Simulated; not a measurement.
# SiGeHO (quartet): correlated methods under varied settings, part 2 of 2

Gaussian basis; the settings change from run to run. The steps go on from the part before.

### 5 CCSD(T)/cc-pVDZ

The input, in.yaml:

```yaml
crystal:
  periodic: [false, false, false]
  atoms:
    - {symbol: Ge, position_ang: [0.000000, 0.004847, 1.021232]}
    - {symbol: O, position_ang: [0.000000, -0.359730, -0.718378]}
    - {symbol: Si, position_ang: [0.000000, 0.137734, -2.282184]}
    - {symbol: H, position_ang: [0.000000, 1.522968, 1.396565]}
basis:
  gaussian: {orbitals: cc-pVDZ}
magnetization: {spin_polarized: false, initial_magnetization: 3}
hamiltonian: {xc: {name: PBE0}}
correlation: {method: ccsd_t, electrons: outside_noble_gas}
scf: {lower_state_search: off}
```

The run is started by

```console
dft run in.yaml --threads 1 --pin off --events-out ev --progress --plain --max-ram 2393MiB
```

Output, cut to the lines that bear on the results:

```text
Functional definition: PBE0
  name "PBE0"
  cite "Adamo & Barone, J. Chem. Phys. 110, 6158 (1999) doi:10.1063/1.478522"
  cite "Perdew, Burke & Ernzerhof, Phys. Rev. Lett. 77, 3865 (1996) doi:10.1103/PhysRevLett.77.3865"
  parent pbe
[...]
683 factors; integrals over basis functions are off by at most 1.1e-3 eV
[...]
mean field -66442.38208439 eV, -2441.7125053371 hartree, gradient 5.3e-6 eV, S^2 3.750000; 0 other end points of the search recorded, 0 dependent functions left out
20 core orbitals not correlated: weight in the atoms' cores, before any rotation towards them, 0.992 or more for the frozen orbitals, at most 0.007 for the correlated occupied ones
reference -66385.12973348 eV, -2439.6085202484 hartree; 9, 6 occupied and 35, 38 virtual orbitals, 683 factors
second order -9.05126087 eV of doubles, -0.48314255 eV of singles
cycle   1  -9.17624050 eV  change    3.5e-1 eV  update   1.3e-1
[...]
cycle  12  -9.71198162 eV  change    1.0e-5 eV  update   1.5e-5
perturbative correction -0.34225416 eV, -0.0125776083 hartree
Total energy: -66395.18396926 eV, -2439.9780065983 hartree
Checks for a lower state left out: stability, starts, cluster_reference, orbital_swaps, neighbouring_geometries, increment
```

Run time: 4.4 s. Hardware: 1 thread of AMD EPYC 7R43, shared host.

From the report: correlation -10.0542 eV; T1 0.025; largest double amplitude 0.08. The orbitals are Kohn-Sham ones, so correlation energy and T1 don't compare with those on Hartree-Fock orbitals.

### 6 MP2 on ROHF/cc-pVDZ

Edit in.yaml of step 5 so:

```diff
@@ -10,4 +10,3 @@
 magnetization: {spin_polarized: false, initial_magnetization: 3}
-hamiltonian: {xc: {name: PBE0}}
-correlation: {method: ccsd_t, electrons: outside_noble_gas}
+correlation: {method: mp2, electrons: outside_noble_gas}
 scf: {lower_state_search: off}
```

Same command.

Output, cut to the lines that bear on the results:

```text
Functional definition: HF
  name "HF"
  cite "Fock, Z. Phys. 61, 126 (1930) doi:10.1007/BF01340294"
  parent pbe
[...]
683 factors; integrals over basis functions are off by at most 1.1e-3 eV
[...]
mean field -66385.88390410 eV, -2439.6362355074 hartree, gradient 6.1e-6 eV, S^2 3.750000; 0 other end points of the search recorded, 0 dependent functions left out
20 core orbitals not correlated: weight in the atoms' cores, before any rotation towards them, 0.993 or more for the frozen orbitals, at most 0.006 for the correlated occupied ones
reference -66385.88390410 eV, -2439.6362355074 hartree; 9, 6 occupied and 35, 38 virtual orbitals, 683 factors
second order -8.34034137 eV of doubles, -0.09729431 eV of singles
Total energy: -66394.32153978 eV, -2439.9463128995 hartree
Checks for a lower state left out: stability, starts, cluster_reference, orbital_swaps, neighbouring_geometries, increment
```

Wall time 0.88 s (1 thread of AMD EPYC 7R43, shared host).

### 7 BCCD on UHF/6-31G

Edit in.yaml of step 6 so:

```diff
@@ -8,5 +8,5 @@
 basis:
-  gaussian: {orbitals: cc-pVDZ}
-magnetization: {spin_polarized: false, initial_magnetization: 3}
-correlation: {method: mp2, electrons: outside_noble_gas}
-scf: {lower_state_search: off}
+  gaussian: {orbitals: 6-31G}
+magnetization: {spin_polarized: true, initial_magnetization: 3}
+correlation: {method: bccd, electrons: outside_noble_gas}
+accuracy: high
```

Same command.

Output, cut to the lines that bear on the results:

```text
Functional definition: HF
  name "HF"
  cite "Fock, Z. Phys. 61, 126 (1930) doi:10.1007/BF01340294"
  parent pbe
[...]
973 factors; integrals over basis functions are off by at most 4.5e-9 eV
[...]
mean field -66376.09671976 eV, -2439.2765631169 hartree, gradient 2.3e-8 eV, S^2 3.760955; 15 other end points of the search recorded, 0 dependent functions left out
determinant -66376.09671976 eV, -2439.2765631169 hartree, with singles and doubles -66381.64826156 eV, -2439.4805785151 hartree
determinant -66375.97792887 eV, -2439.2721976321 hartree, with singles and doubles -66381.46323975 eV, -2439.4737790889 hartree
determinant -66374.41567974 eV, -2439.2147860357 hartree, with singles and doubles -66379.92814559 eV, -2439.4173654193 hartree
determinant -66374.41544218 eV, -2439.2147773053 hartree, with singles and doubles -66379.93016974 eV, -2439.4174398053 hartree
[...]
determinant -66372.60909622 eV, -2439.1483953159 hartree, with singles and doubles -66377.86272250 eV, -2439.3414625204 hartree
determinant -66371.83725664 eV, -2439.1200307342 hartree, with singles and doubles -66376.53903125 eV, -2439.2928177645 hartree
determinant -66376.09671976 eV, -2439.2765631169 hartree, with singles and doubles -66381.64962826 eV, -2439.4806287403 hartree
determinant -66375.97792887 eV, -2439.2721976321 hartree, with singles and doubles -66381.46356138 eV, -2439.4737909085 hartree
20 core orbitals not correlated: weight in the atoms' cores, before any rotation towards them, 0.988 or more for the frozen orbitals, at most 0.010 for the correlated occupied ones
reference -66376.09671976 eV, -2439.2765631169 hartree; 9, 6 occupied and 24, 27 virtual orbitals, 973 factors
second order -5.11456718 eV of doubles, -0.00000000 eV of singles
cycle   1  -5.51299559 eV  change    4.0e-2 eV  update   1.8e-2
[...]
cycle  24  -5.51687994 eV  change   3.1e-10 eV  update  9.4e-10
Total energy: -66381.61359970 eV, -2439.4793047151 hartree
```

It took 27 s on 1 thread of AMD EPYC 7R43, shared host.

From the report: ⟨S²⟩ of the determinant 3.761 (pure quartet: 3.75); correlation -5.5169 eV; largest double amplitude 0.07.

### 8 CCSD on ROHF/cc-pVDZ

Edit in.yaml of step 7 so:

```diff
@@ -8,5 +8,6 @@
 basis:
-  gaussian: {orbitals: 6-31G}
-magnetization: {spin_polarized: true, initial_magnetization: 3}
-correlation: {method: bccd, electrons: outside_noble_gas}
+  gaussian: {orbitals: cc-pVDZ}
+magnetization: {spin_polarized: false, initial_magnetization: 3}
+correlation: {method: ccsd, electrons: outside_noble_gas}
 accuracy: high
+output: {forces: true}
```

Same command.

Output, cut to the lines that bear on the results:

```text
Functional definition: HF
  name "HF"
  cite "Fock, Z. Phys. 61, 126 (1930) doi:10.1007/BF01340294"
  parent pbe
[...]
1314 factors; integrals over basis functions are off by at most 4.4e-9 eV
[...]
mean field -66385.88424090 eV, -2439.6362478847 hartree, gradient 3.3e-8 eV, S^2 3.750000; 13 other end points of the search recorded, 0 dependent functions left out
[...]
determinant -66385.88424090 eV, -2439.6362478847 hartree, with singles and doubles -66395.06571253 eV, -2439.9736607436 hartree
determinant -66385.75489829 eV, -2439.6314946312 hartree, with singles and doubles -66394.88432230 eV, -2439.9669947756 hartree
determinant -66384.48532596 eV, -2439.5848387087 hartree, with singles and doubles -66393.30640056 eV, -2439.9090072211 hartree
determinant -66383.47494436 eV, -2439.5477078698 hartree, with singles and doubles -66393.84155676 eV, -2439.9286738489 hartree
[...]
20 core orbitals not correlated: weight in the atoms' cores, before any rotation towards them, 0.993 or more for the frozen orbitals, at most 0.006 for the correlated occupied ones
reference -66385.88424090 eV, -2439.6362478847 hartree; 9, 6 occupied and 35, 38 virtual orbitals, 1314 factors
second order -8.34036573 eV of doubles, -0.09729434 eV of singles
cycle   1  -9.18280888 eV  change   -1.2e-6 eV  update   3.0e-6
[...]
cycle  14  -9.18281067 eV  change    1.4e-9 eV  update   1.2e-9
[...]
Total energy: -66395.06705158 eV, -2439.9737099526 hartree
Atom 0 at     0.000000     0.004847     1.021232 Å, force     0.000000     0.212567     0.682552 eV/Å
Atom 1 at     0.000000    -0.359730    -0.718378 Å, force    -0.000000    -0.692541     0.724003 eV/Å
Atom 2 at     0.000000     0.137734    -2.282184 Å, force     0.000000     0.489527    -1.431766 eV/Å
Atom 3 at     0.000000     1.522968     1.396565 Å, force     0.000000    -0.009554     0.025210 eV/Å
Dipole moment:     0.000000     0.079452     0.332799 e Å
```

Wall time 49 s (1 thread of AMD EPYC 7R43, shared host); peak memory 0.34 GiB.

From the report: correlation -9.1828 eV; T1 0.030; largest double amplitude 0.08.

### 9 CCSD on ROHF/def2-SVP

Edit in.yaml of step 8 so:

```diff
@@ -8,6 +8,6 @@
 basis:
-  gaussian: {orbitals: cc-pVDZ}
+  gaussian: {orbitals: def2-SVP}
 magnetization: {spin_polarized: false, initial_magnetization: 3}
+hamiltonian: {pseudopotentials: {relativity: none}}
 correlation: {method: ccsd, electrons: outside_noble_gas}
-accuracy: high
 output: {forces: true}
```

Launched as before.

Output, cut to the lines that bear on the results:

```text
Functional definition: HF
  name "HF"
  cite "Fock, Z. Phys. 61, 126 (1930) doi:10.1007/BF01340294"
  parent pbe
[...]
660 factors; integrals over basis functions are off by at most 1.4e-3 eV
[...]
mean field -66375.37961141 eV, -2439.2502098710 hartree, gradient 1.9e-6 eV, S^2 3.750000; 14 other end points of the search recorded, 0 dependent functions left out
[...]
determinant -66375.37961141 eV, -2439.2502098710 hartree, with singles and doubles -66384.50711981 eV, -2439.5856396178 hartree
determinant -66375.25407961 eV, -2439.2455966626 hartree, with singles and doubles -66384.33290114 eV, -2439.5792371998 hartree
determinant -66373.96902619 eV, -2439.1983718203 hartree, with singles and doubles -66382.73421418 eV, -2439.5204865380 hartree
determinant -66372.91849695 eV, -2439.1597655828 hartree, with singles and doubles -66383.23946420 eV, -2439.5390541337 hartree
[...]
20 core orbitals not correlated: weight in the atoms' cores, before any rotation towards them, 0.993 or more for the frozen orbitals, at most 0.006 for the correlated occupied ones
reference -66375.37961141 eV, -2439.2502098710 hartree; 9, 6 occupied and 40, 43 virtual orbitals, 660 factors
second order -8.30037833 eV of doubles, -0.09208480 eV of singles
cycle   1  -9.12879365 eV  change   -7.0e-7 eV  update   2.7e-6
[...]
cycle   7  -9.12879596 eV  change   -7.7e-8 eV  update   5.2e-8
[...]
Total energy: -66384.50840737 eV, -2439.5856869348 hartree
Atom 0 at     0.000000     0.004847     1.021232 Å, force     0.000000     0.168334     0.276366 eV/Å
Atom 1 at     0.000000    -0.359730    -0.718378 Å, force    -0.000000    -0.364248     0.535472 eV/Å
Atom 2 at     0.000000     0.137734    -2.282184 Å, force     0.000000     0.275567    -0.809342 eV/Å
Atom 3 at     0.000000     1.522968     1.396565 Å, force    -0.000000    -0.079653    -0.002495 eV/Å
Dipole moment:     0.000000     0.077815     0.320436 e Å
```

It took 38 s on 1 thread of AMD EPYC 7R43, shared host.

From the report: correlation -9.1288 eV; T1 0.029; largest double amplitude 0.08.

### 10 CCSD(T)/def2-SVP

Edit in.yaml of step 9 so:

```diff
@@ -10,4 +10,4 @@
 magnetization: {spin_polarized: false, initial_magnetization: 3}
-hamiltonian: {pseudopotentials: {relativity: none}}
-correlation: {method: ccsd, electrons: outside_noble_gas}
+hamiltonian: {xc: {name: PBE0}}
+correlation: {method: ccsd_t, electrons: outside_noble_gas}
 output: {forces: true}
```

Launched as before.

Output, cut to the lines that bear on the results:

```text
Functional definition: PBE0
  name "PBE0"
  cite "Adamo & Barone, J. Chem. Phys. 110, 6158 (1999) doi:10.1063/1.478522"
  cite "Perdew, Burke & Ernzerhof, Phys. Rev. Lett. 77, 3865 (1996) doi:10.1103/PhysRevLett.77.3865"
  parent pbe
[...]
660 factors; integrals over basis functions are off by at most 1.4e-3 eV
[...]
mean field -66431.97674740 eV, -2441.3301162560 hartree, gradient 4.5e-7 eV, S^2 3.750000; 2 other end points of the search recorded, 0 dependent functions left out
[...]
20 core orbitals not correlated: weight in the atoms' cores, before any rotation towards them, 0.993 or more for the frozen orbitals, at most 0.006 for the correlated occupied ones
reference -66374.61216777 eV, -2439.2220068377 hartree; 9, 6 occupied and 40, 43 virtual orbitals, 660 factors
second order -9.00491740 eV of doubles, -0.47919868 eV of singles
cycle   1  -9.14326972 eV  change    3.4e-1 eV  update   1.2e-1
[...]
cycle  19  -9.66330169 eV  change   -5.9e-8 eV  update   8.0e-8
perturbative correction -0.33398301 eV, -0.0122736494 hartree
[...]
Total energy: -66384.60945247 eV, -2439.5894002740 hartree
Atom 0 at     0.000000     0.004847     1.021232 Å, force     0.000000     0.132349     0.409078 eV/Å
Atom 1 at     0.000000    -0.359730    -0.718378 Å, force    -0.000000    -0.463760     0.574067 eV/Å
Atom 2 at     0.000000     0.137734    -2.282184 Å, force     0.000000     0.339304    -0.999660 eV/Å
Atom 3 at     0.000000     1.522968     1.396565 Å, force    -0.000000    -0.007893     0.016515 eV/Å
Dipole moment:    -0.000000     0.076052     0.323656 e Å
```

Run time: 26 s. Hardware: 1 thread of AMD EPYC 7R43, shared host; peak memory 0.27 GiB.

From the report: correlation -9.9973 eV; T1 0.025; largest double amplitude 0.08. The orbitals are Kohn-Sham ones, so correlation energy and T1 don't compare with those on Hartree-Fock orbitals.

### 11 All runs side by side

Where basis and cores are those of an earlier UCCSDT(Q)/cc-pVDZ run (-66395.4219 eV), and the records show the same count of frozen orbitals and kind of state, the miss against it is given; a blank cell means that this couldn't be shown. † marks a result that the program doubts.

```csv
level,correlated,functions,energy (eV),from UCCSDT(Q) (meV),time
BCCD(T)/cc-pVDZ (on PBE0 orbitals),outside noble gas,64,-66395.1802,241.7,16 s
CCSD on ROHF/6-31G,outside noble gas,53,-66381.6439,,3.9 s
"MRCISD+Q(relaxed)(3,5)/STO-3G (mean of several states) †",valence,33,-65625.9652,,21 s
CCSD(T)/cc-pVDZ (on PBE0 orbitals),outside noble gas,64,-66395.1840,237.9,4.4 s
MP2 on ROHF/cc-pVDZ,outside noble gas,64,-66394.3215,1100.4,0.88 s
BCCD on UHF/6-31G,outside noble gas,53,-66381.6136,,27 s
CCSD on ROHF/cc-pVDZ,outside noble gas,64,-66395.0671,354.9,49 s
CCSD on ROHF/def2-SVP,outside noble gas,69,-66384.5084,,38 s
CCSD(T)/def2-SVP (on PBE0 orbitals),outside noble gas,69,-66384.6095,,26 s
```

### 12 Results

What follows sums up all 2 parts.

| quantity | value |
| --- | --- |
| runs | 9 |
| quickest | MP2 on ROHF/cc-pVDZ, 0.88 s |
| slowest | CCSD on ROHF/cc-pVDZ, 49 s |

What this shows: Total energies in different bases, with other cores or another treatment of relativity can't be set against each other. «valence» and «outside noble gas» are the program's key words; the logs give how many orbitals each freezes, and for Ga to Kr the 3d shell needn't follow the word's plain sense. CCSD on ROHF/cc-pVDZ took 55 times as long as MP2 on ROHF/cc-pVDZ; the jobs differ in more than the method. Among the correlated runs with a miss given, it spans +238 to +1100 meV. Cores frozen from Kohn-Sham orbitals shift the total energy.
